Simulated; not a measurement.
**Al6Hg: properties of a relaxed candidate**

The task, for Al6Hg: compute bands, density of states and charges.

Computed with an electronic-structure code (DFT PBE, scalar-relativistic, plane waves, PAW, unless a step's input says otherwise).

3 further runs of the same task are left out: 1 that didn't finish, 2 set aside as unsound or not needed.

### Step 1. The starting structure

The structure is cubic, space group Pm-3m (No. 221). Conventional cell: a = 6.308 Å, b = 6.308 Å, c = 6.308 Å, α = 90.00°, β = 90.00°, γ = 90.00°. Al (site symmetry 4mm) has 5 Al at 2.51 to 2.69 Å as nearest neighbours.

Structure file:

```cif
data_structure
_symmetry_space_group_name_H-M 'Pm-3m'
_symmetry_Int_Tables_number 221
_cell_length_a 6.3082
_cell_length_b 6.3082
_cell_length_c 6.3082
_cell_angle_alpha 90.000
_cell_angle_beta 90.000
_cell_angle_gamma 90.000
_cell_volume 251.02
loop_
_atom_site_label
_atom_site_type_symbol
_atom_site_symmetry_multiplicity
_atom_site_Wyckoff_symbol
_atom_site_fract_x
_atom_site_fract_y
_atom_site_fract_z
_atom_site_occupancy
Al1 Al 6 f 0.19895 0.50000 0.50000 1
Hg1 Hg 1 a 0.00000 0.00000 0.00000 1
```

It is the end of an earlier relaxation with the same method, from a database cell with other species swapped in; it needn't be the stable form of this composition. At a tolerance of 0.05 Å it has space group Pm-3m (No. 221); it has 35.86 Å³/atom, an uncorrected energy of +0.61 eV/atom over the elements.

### Step 2. Static run: bands, density of states and charges

Input file input.yaml:

```yaml
crystal:
  lattice:
    - [6.3081600656, 0.0, 0.0]
    - [0.0, 6.3081600656, 0.0]
    - [0.0, 0.0, 6.3081600656]
  atoms:
    - { symbol: Al, position: [0.1989474763, 0.5, 0.5] }
    - { symbol: Al, position: [0.5, 0.8010525237, 0.5] }
    - { symbol: Al, position: [0.5, 0.1989474763, 0.5] }
    - { symbol: Al, position: [0.8010525237, 0.5, 0.5] }
    - { symbol: Al, position: [0.5, 0.5, 0.1989474763] }
    - { symbol: Al, position: [0.5, 0.5, 0.8010525237] }
    - { symbol: Hg, position: [0.0, 0.0, 0.0] }
basis:
  ecutwfc: 420
kpoints:
  mp_grid: { grid: [6, 6, 6] }
  band_path:
    path:
      - [[0.0, 0.0, 0.0], [0.0, 0.5, 0.0], [0.5, 0.5, 0.0], [0.0, 0.0, 0.0], [0.5, 0.5, 0.5], [0.0, 0.5, 0.0]]
      - [[0.5, 0.5, 0.5], [0.5, 0.5, 0.0]]
    npoints: 14
hamiltonian:
  xc: pbe
scf:
  occupations: { method: gaussian, width: 0.1 }
  n_extra_bands: 17
output:
  forces: true
  stress: true
  eigenvalues: true
  populations: true
  dos: { projected: true, de: 0.02, nscf_kmesh: { grid: [8, 8, 8] } }
  bader: true
  write_density: true
  write_potential: true
  elf: true
  volumetric_format: npy
```

Launch:

```bash
dft run input.yaml --threads 1 --pin off --max-ram 2048MiB --backend cpu --events-out ev --progress --plain --runs-dir out
```

The program printed:

```text
Warning: RAYON_NUM_THREADS=1 ignored (pool sized by the plan → 1); use --threads N
scf.n_extra_bands = 17 over 19 filled bands (N_el = 38.0): the run solves 36 bands
Engine: dft, x86_64-unknown-linux-gnu
Pseudopotentials: kind: paw
Pseudopotential: Al, paw, valence charge 3, recommended cutoff 420 eV (normal), Al.paw
Pseudopotential: Hg, paw, valence charge 20, recommended cutoff 420 eV (normal), Hg.paw
Functional definition: PBE
  parameter kappa = 0.804
  parameter beta = 0.06672455060314922
  exchange = pbe_x(kappa = kappa, mu = beta*pi^2/3)
  correlation = pbe_c(beta = beta)
Crystal: 7 atoms, lattice volume = 251.020 Å³
Basis set: ecut = 420 eV, 4945 PW (Γ), exchange–correlation on 90×90×90 points (8 copies of the dense FFT grid, shifted against one another)
Bands: 36, of which v1, the nominal top of the filled ones, is band 19 counted from 1 (18 counted from 0)
Symmetry: 48 space group operations
Space group: Pm-3m (ITA 221), of the structure as read, at distance tolerance 6.3e-5 Å
k-points: 20 of 216
Non-local potential: Al, projectors of the file, l = 0: 2, l = 1: 2, l = 2: 1
Non-local potential: Hg, projectors of the file, l = 0: 3, l = 1: 2, l = 2: 2, l = 3: 1
PAW form: soft (Blöchl's): semilocal exchange-correlation on the pseudo side does not see the compensation charge
PAW one-centre angular grid: Al, 110 points (default); XC on 64 Gauss nodes
PAW one-centre angular grid: Hg, 590 points (default); XC on 64 Gauss nodes
Initial density: superposition of atomic densities (neutral atoms: chi_scale 0, normalization atom), corrected by the library's trained network
Initial wavefunctions: pseudopotential atomic-orbital guess
Functional: x = pbe(κ = 0.804, μ = 0.2195149727645171), c = pbe(β = 0.06672455060314922)
SCF iter   1: F=—  HF=-17034.198688 eV  |F-HF|=—  |Δ(HF+E_count)|=         —  Δρ=2.50e-3  dr2=3.78e-2  ethr=1.77e-3  ⟨swp⟩=6.3  Hψ=3673  notcnv=0  defer=66
preconditioner: auto → LDOS  [metal: Δε(μ)=0.005 eV  Ē_g=8.007 eV  σ=0.100 eV  W_gap=0.03  n_scr=26 (ndim 8)  ℏωp=12.8 eV  f_vac=0.020  D(μ)=9.31/eV (n_scr^D=80)  β→1.0]
SCF iter   2: F=—  HF=-17034.196292 eV  |F-HF|=—  |Δ(HF+E_count)|=   2.40e-3  Δρ=1.39e-3  dr2=3.29e-3  ethr=9.96e-5  ⟨swp⟩=2.0  Hψ=1115  notcnv=0  defer=116
SCF iter   3: F=—  HF=-17034.199460 eV  |F-HF|=—  |Δ(HF+E_count)|=   3.17e-3  Δρ=3.87e-4  dr2=4.63e-4  ethr=8.65e-6  ⟨swp⟩=2.0  Hψ=814  notcnv=0  defer=116
SCF iter   4: F=—  HF=-17034.199724 eV  |F-HF|=—  |Δ(HF+E_count)|=   2.64e-4  Δρ=2.88e-4  dr2=2.10e-4  ethr=1.22e-6  ⟨swp⟩=2.0  Hψ=890  notcnv=0  defer=116
SCF iter   5: F=—  HF=-17034.199669 eV  |F-HF|=—  |Δ(HF+E_count)|=   5.46e-5  Δρ=4.07e-5  dr2=7.86e-6  ethr=5.52e-7  ⟨swp⟩=2.0  Hψ=810  notcnv=0  defer=116
SCF iter   6: F=—  HF=-17034.199605 eV  |F-HF|=—  |Δ(HF+E_count)|=   6.39e-5  Δρ=1.06e-5  dr2=5.88e-7  ethr=2.07e-8  ⟨swp⟩=2.0  Hψ=763  notcnv=0  defer=116
SCF iter   7: F=-17034.199605 eV  HF=-17034.199605 eV  |F-HF|=1.90e-8  |Δ(HF+E_count)|=   2.58e-8  Δρ=2.80e-6  dr2=4.42e-8  ethr=2.63e-10  ⟨swp⟩=16.9  Hψ=5633  notcnv=0
SCF 1 converged in 7 iterations: F = -17034.199605 eV  dr2 = 4.42e-8
NSCF: frozen V_eff on 86 k-points
NSCF: frozen V_eff on 35 k-points
SCF converged after 7 iterations
Free energy (F): -17034.199605 eV
Harris-Foulkes:  -17034.199605 eV  (|F-HF|=1.90e-8)
Internal energy: -17034.153106 eV  (E = F + TS)
E sigma→0 (E₀):  -17034.176356 eV
Entropy (-TS):   -0.046499 eV (-6.643 meV/atom)
Fermi energy:    1.795316 eV
--- Per-component energies (eV) ---
  E_band       = -634.617136
  E_kinetic    = 728.560154
  E_local      = -4710.879871  (includes V_loc(G=0)·N_el)
  E_nonlocal   = 138.683376
  E_hartree    = 2049.806401
  E_xc         = -448.473085
  E_vxc        = -421.619437  (∫ρ·V_xc dr)
  E_paw        = -12751.361425  (= ΣΔE_a)
  E_vpaw       = -468.971575  (= ΣTr[D̂ρ^β])
  E_aug_tail   = 0.000914  (compensation charges beyond the density's cutoff)
  E_ewald      = -2040.489570
  E_smearing   = -0.046499  (= −TS)
  E_closure    = -0.000000  (closes the sum)
  Σ components = -17034.199605   (vs F -17034.199605, Δ=0.00e0)
--- Forces (eV/Å), atoms counted from 1 ---
  atom   1  Al    -0.00627788     0.00000000     0.00000000
  atom   2  Al     0.00000000     0.00627788     0.00000000
  atom   3  Al    -0.00000000    -0.00627788     0.00000000
  atom   4  Al     0.00627788    -0.00000000     0.00000000
  atom   5  Al     0.00000000     0.00000000    -0.00627788
  atom   6  Al     0.00000000     0.00000000     0.00627788
  atom   7  Hg     0.00000000    -0.00000000     0.00000000
  max |Σ_I F_I| component: 6.07e-18 eV/Å
--- Stress (GPa, compression-positive) ---
       -0.003153      -0.000000       0.000000
        0.000000      -0.003153       0.000000
        0.000000      -0.000000      -0.003153
  P = ⅓ Tr σ = -0.0032 GPa (-0.032 kbar)
--- Band table (eV; the first three rows and the last of 20) ---
  k-point 0: bands = ["-111.2910", "-59.7441", "-59.7441", "-59.7441", "-6.2697", "-3.1791", "-3.1791", "-3.1704", "-3.1704", "-3.1704", "-1.8421", "-1.8421", "-1.8421", "-1.6850", "-1.6850", "-1.0326", "0.4467", "2.4701", "2.4701", "2.4701", "4.0021", "4.0021", "4.0021", "4.4297", "4.4297", "4.4297", "6.7696", "6.7696", "7.3309", "7.6880", "7.6880", "7.6880", "8.3083", "9.0079", "9.0079", "9.0079"]
  k-point 1: bands = ["-111.2910", "-59.7441", "-59.7441", "-59.7441", "-6.2267", "-3.1819", "-3.1775", "-3.1729", "-3.1729", "-3.1702", "-2.6250", "-1.8124", "-1.8124", "-1.6806", "-1.2345", "-0.4582", "0.3557", "2.1250", "2.1250", "2.4797", "3.8648", "4.1881", "4.1881", "4.5328", "4.8707", "4.8707", "6.2078", "6.6561", "7.0717", "7.3894", "7.3894", "7.9727", "8.2309", "8.4552", "8.9381", "8.9381"]
  k-point 2: bands = ["-111.2910", "-59.7441", "-59.7441", "-59.7441", "-6.1309", "-3.3032", "-3.1777", "-3.1777", "-3.1742", "-3.1698", "-3.1271", "-1.7495", "-1.7495", "-1.6717", "-1.0509", "-0.0200", "0.8423", "1.6664", "1.6664", "2.4992", "3.6368", "4.3605", "4.3605", "4.5931", "4.9826", "5.8838", "5.8838", "6.0364", "7.0196", "7.0196", "7.5558", "7.6911", "8.4629", "8.9204", "8.9204", "8.9771"]
  k-point 19: bands = ["-111.2910", "-59.7441", "-59.7441", "-59.7441", "-5.6433", "-3.4278", "-3.4278", "-3.4278", "-3.1623", "-3.1623", "-3.0593", "-3.0593", "-3.0593", "-0.2064", "0.6986", "0.6986", "0.6986", "1.8293", "1.8293", "1.8293", "3.8849", "3.8849", "4.2034", "6.1717", "6.1717", "6.1717", "6.2231", "6.2231", "6.2231", "6.6509", "6.6509", "6.6509", "7.1529", "8.2885", "8.2885", "8.2885"]
--- Löwdin populations: 7 sites ---
  site symbol       q [e]
     0     Al      2.9841
     1     Al      2.9841
     2     Al      2.9841
     3     Al      2.9841
     4     Al      2.9841
     5     Al      2.9841
     6     Hg     19.8783
  spilling = 0.005706 (of n_electrons = 38.000000)
--- Bader charges: 7 sites ---
  site symbol  charge [e]  shift [e]
     0     Al      0.0121     0.2116
     1     Al      0.0121     0.2116
     2     Al      0.0121     0.2116
     3     Al      0.0121     0.2116
     4     Al      0.0121     0.2116
     5     Al      0.0121     0.2116
     6     Hg     -0.0727     0.0000
  estimated error of the sums over rays = 1.6e-4 e
```

Run time: 65 s. Hardware: 1 thread of Intel Xeon 6975P-C (Granite Rapids), shared host; peak memory 0.73 GiB.

Site by site:

| atom | Löwdin electrons | Bader charge (e) | Bader volume (Å³) |
| --- | --- | --- | --- |
| Al1 | 2.98 | +0.01 | 31.3 |
| Al2 | 2.98 | +0.01 | 31.3 |
| Al3 | 2.98 | +0.01 | 31.3 |
| Al4 | 2.98 | +0.01 | 31.3 |
| Al5 | 2.98 | +0.01 | 31.3 |
| Al6 | 2.98 | +0.01 | 31.3 |
| Hg7 | 19.88 | -0.07 | 56.6 |

The Löwdin counts miss 0.22 of the 38 electrons, which the atomic orbitals do not span, so they are no charges.

From bands.tsv, the levels nearest the Fermi level at the path's corners, in eV from the Fermi level:

```
point  band 16  band 17  band 18  band 19  band 20  band 21  band 22  band 23
    Γ    -2.83    -1.35     0.68     0.68     0.68     2.21     2.21     2.21
    X    -1.95    -0.31    -0.31    -0.20     0.71     1.74     1.98     2.65
    M    -0.30    -0.17    -0.17    -0.12    -0.12     1.86     1.86     1.98
    Γ    -2.83    -1.35     0.68     0.68     0.68     2.21     2.21     2.21
    R    -1.10    -1.10     0.03     0.03     0.03     2.09     2.09     2.41
    X    -1.95    -0.31    -0.31    -0.20     0.71     1.74     1.98     2.65
    R    -1.10    -1.10     0.03     0.03     0.03     2.09     2.09     2.41
    M    -0.30    -0.17    -0.17    -0.12    -0.12     1.86     1.86     1.98
```

States per cell in windows of 1 eV, from dos.tsv and pdos.tsv (zero at the Fermi level):

```
from  to  total  Al 3s  Al 3p  Hg 5d
  -8  -7   1.93   1.08   0.84   0.00
  -7  -6   0.00   0.00   0.00   0.00
  -6  -5   6.12   1.05   0.76   4.28
  -5  -4   8.58   1.50   1.36   5.69
  -4  -3   1.71   0.72   0.96   0.01
  -3  -2   3.13   0.67   1.39   0.00
  -2  -1   2.36   0.43   1.38   0.00
  -1   0   6.21   0.23   5.57   0.01
   0   1   1.88   0.02   1.79   0.00
   1   2   0.42   0.09   0.30   0.00
   2   3   6.49   1.85   3.89   0.00
   3   4   5.55   0.86   2.77   0.00
   4   5   4.94   0.58   2.00   0.00
   5   6   6.25   0.61   2.33   0.00
```

A further 8 or so states lie below the table's range.

Density in a lattice plane of the grid's cell (edges 6.31 and 6.31 Å, at 0.500 of the third edge), which holds Al.

Ten even steps from ' ' (0.00 e/Å³) to '@' (0.37 e/Å³):
```
              ..--++##%%@@%%##++--..            
            ..::--==++++++++++==--::..          
            ..::--==--::::::--==--::..          
          ..::--====::......::====--::..        
    ......::--==++++--::::::--++++==--::......  
..::::::::--==++******======******++==--::::::::
--------====++**********++**********++====------
****++==----==******++++++++++******==----==++**
%%%%**--::::::==**++++======++++**==::::::--**%%
@@@@**--....::--++++==------==++++--::....--**@@
%%%%**--::::::==**++++======++++**==::::::--**%%
****++==----==******++++++++++******==----==++**
--------====++**********++**********++====------
..::::::::--==++******======******++==--::::::::
    ......::--==++++--::::::--++++==--::......  
          ..::--====::......::====--::..        
            ..::--==--::::::--==--::..          
            ..::--==++++++++++==--::..          
              ..--++##%%@@%%##++--..            
              ..--==##@@@@@@##==--..            
```
Columns run along the first of these edges and rows up along the second, over one cell in 24 and 20 even steps from the bottom left corner. Atoms in the plane (fractional): Al at (0.20, 0.50), Al at (0.80, 0.50), Al at (0.50, 0.20), Al at (0.50, 0.80).

ELF in the same plane.

Ten even steps from ' ' (0.00) to '@' (0.98):
```
          ..--++##%%@@@@@@@@@@%%##++--..        
          ..--++**####**++**####**++--..        
        ..::==++++==..........==++++==::..      
........::==++****==..::==::..==****++==::......
--------==++**####**::  ..  ::**####**++==------
****++++++**##%%%%##++::..::++##%%%%##**++++++**
%%%%##**++**##%%%%##**==--==**##%%%%##**++**##%%
@@@@%%++::::==**##**++==--==++**##**==::::++%%@@
@@@@%%::....  ::==++--::::::--++==::  ....::%%@@
@@@@%%  ::++..  --==--..::..--==--  ..++::  %%@@
@@@@%%::....  ::==++--::::::--++==::  ....::%%@@
@@@@%%++::::==**##**++==--==++**##**==::::++%%@@
%%%%##**++**##%%%%##**==--==**##%%%%##**++**##%%
****++++++**##%%%%##++::..::++##%%%%##**++++++**
--------==++**####**::  ..  ::**####**++==------
........::==++****==..::==::..==****++==::......
        ..::==++++==..........==++++==::..      
          ..--++**####**++**####**++--..        
          ..--++##%%@@@@@@@@@@%%##++--..        
          ..--**%%@@@@@@@@@@@@@@%%**--..        
```
Columns run along the first of these edges and rows up along the second, over one cell in 24 and 20 even steps from the bottom left corner. Atoms in the plane (fractional): Al at (0.20, 0.50), Al at (0.80, 0.50), Al at (0.50, 0.20), Al at (0.50, 0.80).

Both are smooth fields of the valence electrons: close to the nuclei they are not physical.

Maxima of ELF outside the ion cores: 1.00 on the Al–Al line, 1.1 Å from Al.

### Step 3. Variant: xc_grid 3

Input file input.yaml:

```yaml
crystal:
  lattice:
    - [6.3081600656, 0.0, 0.0]
    - [0.0, 6.3081600656, 0.0]
    - [0.0, 0.0, 6.3081600656]
  atoms:
    - { symbol: Al, position: [0.1989474763, 0.5, 0.5] }
    - { symbol: Al, position: [0.5, 0.8010525237, 0.5] }
    - { symbol: Al, position: [0.5, 0.1989474763, 0.5] }
    - { symbol: Al, position: [0.8010525237, 0.5, 0.5] }
    - { symbol: Al, position: [0.5, 0.5, 0.1989474763] }
    - { symbol: Al, position: [0.5, 0.5, 0.8010525237] }
    - { symbol: Hg, position: [0.0, 0.0, 0.0] }
basis:
  ecutwfc: 420
  xc_grid: 3
kpoints:
  mp_grid: { grid: [6, 6, 6] }
hamiltonian:
  xc: pbe
scf:
  occupations: { method: gaussian, width: 0.1 }
output:
  forces: true
  eigenvalues: true
  stress: true
```

Launch:

```bash
dft run input.yaml --threads 1 --pin off --max-ram 2048MiB --backend cpu --events-out ev --progress --plain --runs-dir out
```

The program printed, shortened:

```text
Warning: RAYON_NUM_THREADS=1 ignored (pool sized by the plan → 1); use --threads N
[...]
Pseudopotentials: kind: paw
Pseudopotential: Al, paw, valence charge 3, recommended cutoff 420 eV (normal), Al.paw
Pseudopotential: Hg, paw, valence charge 20, recommended cutoff 420 eV (normal), Hg.paw
Functional definition: PBE
[...]
Crystal: 7 atoms, lattice volume = 251.020 Å³
Basis set: ecut = 420 eV, 4945 PW (Γ), exchange–correlation on 135×135×135 points (27 copies of the dense FFT grid, shifted against one another)
Bands: 26, of which v1, the nominal top of the filled ones, is band 19 counted from 1 (18 counted from 0)
Symmetry: 48 space group operations
Space group: Pm-3m (ITA 221), of the structure as read, at distance tolerance 6.3e-5 Å
k-points: 20 of 216
[...]
SCF iter   1: F=—  HF=-17034.198583 eV  |F-HF|=—  |Δ(HF+E_count)|=         —  Δρ=2.48e-3  dr2=3.67e-2  ethr=1.77e-3  ⟨swp⟩=6.7  Hψ=2683  notcnv=0  defer=2
[...]
SCF converged after 7 iterations
Free energy (F): -17034.199608 eV
[...]
E sigma→0 (E₀):  -17034.176359 eV
Entropy (-TS):   -0.046499 eV (-6.643 meV/atom)
Fermi energy:    1.795330 eV
[...]
--- Forces (eV/Å), atoms counted from 1 ---
  atom   1  Al    -0.00630891     0.00000000     0.00000000
  atom   2  Al     0.00000000     0.00630891     0.00000000
  atom   3  Al    -0.00000000    -0.00630891     0.00000000
  atom   4  Al     0.00630891    -0.00000000    -0.00000000
  atom   5  Al     0.00000000     0.00000000    -0.00630891
  atom   6  Al     0.00000000     0.00000000     0.00630891
  atom   7  Hg     0.00000000    -0.00000000     0.00000000
[...]
--- Stress (GPa, compression-positive) ---
       -0.003106       0.000000       0.000000
        0.000000      -0.003106       0.000000
        0.000000       0.000000      -0.003106
  P = ⅓ Tr σ = -0.0031 GPa (-0.031 kbar)
--- Band table (eV; the first three rows and the last of 20) ---
[... band rows left out ...]
[...]
```

It took 4.6 s on 1 thread of Intel Xeon 6975P-C (Granite Rapids), shared host; peak memory 0.59 GiB.

| run | ending | energy change | pressure (GPa) | gap (eV) | force (eV/Å) | cycles | time |
| --- | --- | --- | --- | --- | --- | --- | --- |
| step 2 | converged | 0 | 0.0 | 0.00 | 0.01 | 7 | 65 s |
| variant | converged | 0.0 meV/atom | 0.0 | 0.00 | 0.01 | 7 | 4.6 s |

Changing the numerical grids hardly moves the energy: 0.0 meV/atom.

### Step 4. Summary of results

```
                 quantity                 value
                      gap          none (metal)
states at the Fermi level  8.62 per eV per cell
            Bader charges  Al +0.01, Hg -0.07 e
```

There is no gap at this level. Of the projected weight within 0.25 eV of the Fermi level, the largest part is Al 3p (95 %). Charge transfer between the atoms is small (Bader charges up to 0.1 e). Spin-orbit coupling is left out, which matters for the bands of Hg.
